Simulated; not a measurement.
# AlGaN₂: a line through an energy map

Program: an electronic-structure code. Level of theory: DFT PBEsol, scalar-relativistic, plane waves, PAW. These are calculated values, not measurements.

### 1 Starting point

The structure is tetragonal, space group P-4m2 (No. 115). The conventional cell has a = 3.143 Å, b = 3.143 Å, c = 4.423 Å, α = 90.00°, β = 90.00°, γ = 90.00°. Al (site symmetry -4m2) is surrounded by 4 N at 1.90 Å. Around Ga (site symmetry -4m2) lie 4 N at 1.95 Å. N (site symmetry 2mm) has 2 Al at 1.90 Å and 2 Ga at 1.95 Å as nearest neighbours.

As a file:

```
Al Ga N
1.0
     3.14265    0.00000    0.00000
     0.00000    3.14265    0.00000
     0.00000    0.00000    4.42291
Al Ga N
1 1 2
Direct
  0.50000 0.50000 0.50000
  0.00000 0.00000 0.00000
  0.50000 0.00000 0.73965
  0.00000 0.50000 0.26035
```

It goes back to a database entry, which need not be the stable form.

It is the result of an earlier relaxation at this level (volume 10.92 Å³/atom; gap on the mesh: 2.78 eV).

### 2 Plan of the line

The energy is mapped over two normal modes frozen in (zone-centre modes of the cell shown).

The axes are (1) amplitude of mode 4 (252 cm⁻¹), largest displacement: 11 values from −0.149 Å; (2) amplitude of mode 5 (252 cm⁻¹), largest displacement: 11 values from −0.149 Å.

Nothing else is relaxed (the cell and all other modes fixed). Energies count from the relaxed high-symmetry cell. Points are written as (first, second).

The modes come from a phonon run on the reference cell, made beforehand.

Displacement patterns for an amplitude of 1 (Å):

| atom | x1 | y1 | z1 | x2 | y2 | z2 |
| --- | --- | --- | --- | --- | --- | --- |
| Al1 | 1.000 | 0.000 | 0.000 | 0.000 | 1.000 | 0.000 |
| Ga2 | -0.540 | 0.000 | 0.000 | 0.000 | -0.540 | 0.000 |
| N3 | -0.100 | 0.000 | 0.000 | 0.000 | 0.863 | 0.000 |
| N4 | 0.863 | 0.000 | 0.000 | 0.000 | -0.100 | 0.000 |

### 3 The run at (−0.149 Å, −0.149 Å)

The input, input.yaml:

```yaml
crystal:
  lattice:
    - [3.1426533583, 0.0, 0.0]
    - [0.0, 3.1426533583, 0.0]
    - [0.0, 0.0, 4.4229147126]
  atoms:
    - { symbol: Al, position: [0.4525878349, 0.4525878349, 0.5] }
    - { symbol: Ga, position: [0.0256098193, 0.0256098193, 0.0] }
    - { symbol: "N", position: [0.5047512605, -0.0409003483, 0.7396491362] }
    - { symbol: "N", position: [-0.0409003483, 0.5047512605, 0.2603508638] }
basis:
  ecutwfc: 520.0
kpoints:
  mp_grid: { grid: [8, 8, 6] }
hamiltonian:
  xc: pbesol
scf:
  occupations: { method: gaussian, width: 0.05 }
output:
  forces: true
  stress: true
  eigenvalues: true
```

Started as:

```bash
dft run input.yaml --threads 1 --pin off --max-ram 2048MiB --backend cpu --events-out ev --progress --plain --runs-dir out
```

What time and memory should one allow on 1 thread of Arm Neoverse V2, shared host?

About 8.3 s, with a peak of 0.4 GiB.
